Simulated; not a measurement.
**CuCH3 (singlet): inputs that go wrong at distance Cu1–C2 = 2.373 Å**

2 inputs are run for CuCH3 (singlet) as typed; the log has to tell whether the result can be used and what must change.

Computed with an electronic-structure code, Gaussian basis. Level: the settings change from run to run.

17 further runs of the same task are left out: 17 that didn't finish.

### 1 What is computed

The geometry derives from a PBE0/def2-TZVP stationary point (not a proven minimum). One bond is set to the value named and the two fragments are kept rigid.

5 atoms, charge 0, spin multiplicity 1.

Atoms are counted from 1 here; the program's logs count them from 0.

Bond lengths: Cu1–C2 2.373 Å, C2–H3 1.091 Å, C2–H4 1.091 Å, C2–H5 1.091 Å. Angles: Cu1–C2–H3 108.7°, Cu1–C2–H4 108.7°, Cu1–C2–H5 108.7°, H3–C2–H4 110.2°, H3–C2–H5 110.2°, H4–C2–H5 110.2°.

### 2 Attempt 1

Input file in.yaml:

```yaml
crystal:
  periodic: [false, false, false]
  atoms:
    - {symbol: Cu, position_ang: [-0.467483, 0.003607, 0.002870]}
    - {symbol: C, position_ang: [1.905402, -0.014702, -0.011699]}
    - {symbol: H, position_ang: [2.247960, -1.050846, -0.008710]}
    - {symbol: H, position_ang: [2.265403, 0.503724, 0.878572]}
    - {symbol: H, position_ang: [2.254344, 0.494903, -0.911417]}
basis:
  gaussian: {orbitals: 6-31G}
correlation: {method: sc_nevpt2, electrons: outside_noble_gas, active_space: {window: {electrons: 2, orbitals: 2}}}
scf: {lower_state_search: full}
magnetization: {spin_polarized: true, initial_magnetization: 0}
```

The run is started by

```console
> dft run in.yaml --threads 1 --pin off --events-out ev --progress --plain --max-ram 2393MiB
```

Output:

```text
Error: invalid value for `correlation.active_space`: it starts from restricted Hartree–Fock orbitals; set hamiltonian.xc: hf without magnetization.spin_polarized
```

Wall time 0.03 s (1 thread of Arm Neoverse V1, shared host).

**Diagnosis.** The run was refused. An active space is asked on unrestricted orbitals. Fix: drop spin_polarized: true.

### 3 Attempt 2

Input file in.yaml:

```yaml
crystal:
  periodic: [false, false, false]
  atoms:
    - {symbol: Cu, position_ang: [-0.467483, 0.003607, 0.002870]}
    - {symbol: C, position_ang: [1.905402, -0.014702, -0.011699]}
    - {symbol: H, position_ang: [2.247960, -1.050846, -0.008710]}
    - {symbol: H, position_ang: [2.265403, 0.503724, 0.878572]}
    - {symbol: H, position_ang: [2.254344, 0.494903, -0.911417]}
basis:
  gaussian: {orbitals: def2-SVP}
correlation: {active_space: {window: {electrons: 2, orbitals: 2}, states: [{multiplicity: 1, irrep: T2g, weights: [1]}]}}
```

Same command.

Output:

```text
Functional definition: HF
  name "HF"
  cite "Fock, Z. Phys. 61, 126 (1930) doi:10.1007/BF01340294"
  parent pbe
  exchange = exact_x
  correlation = 0
the irreps are read with x along [-0.000, 1.000, -0.005], y along [1.000, 0.000, -0.006] and z along [-0.006, -0.005, -1.000] of the geometry given
1131 factors; integrals over basis functions are off by at most 2.1e-7 eV
mean field evaluation 1: about -45662.9919 eV, gradient 4.9e1 eV
mean field evaluation 2: about -45663.0347 eV, gradient 4.9e1 eV
mean field evaluation 4: about -45666.9430 eV, gradient 2.3e0 eV
mean field evaluation 8: about -45667.0114 eV, gradient 1.8e-1 eV
mean field evaluation 16: about -45661.9136 eV, gradient 8.9e0 eV
mean field -45667.01178778 eV, -1678.2317289884 hartree, gradient 9.8e-6 eV, S^2 0.000000; 1 other end points of the search recorded, 0 dependent functions left out
reference -45667.01178778 eV, -1678.2317289884 hartree; 19, 19 occupied and 41, 41 virtual orbitals, 1131 factors
Error: the irrep T2g is not accepted for these orbitals, which take A', A'', or 1 to 2
```

Run time: 1.4 s. Hardware: 1 thread of Arm Neoverse V1, shared host.

What is wrong: The run stopped with an error. The symmetry label isn't in the molecule's group. To mend it, name an irrep that the log lists.

### 4 How the runs ended

```csv
attempt,level,ended,cause,time
1,"NEVPT2(2,2)/6-31G",refused,an active space is asked on unrestricted orbitals,0.03 s
2,"CASSCF(2,2)/def2-SVP",stopped by an error,the symmetry label isn't in the molecule's group,1.4 s
```

1 refused, 1 stopped by an error.
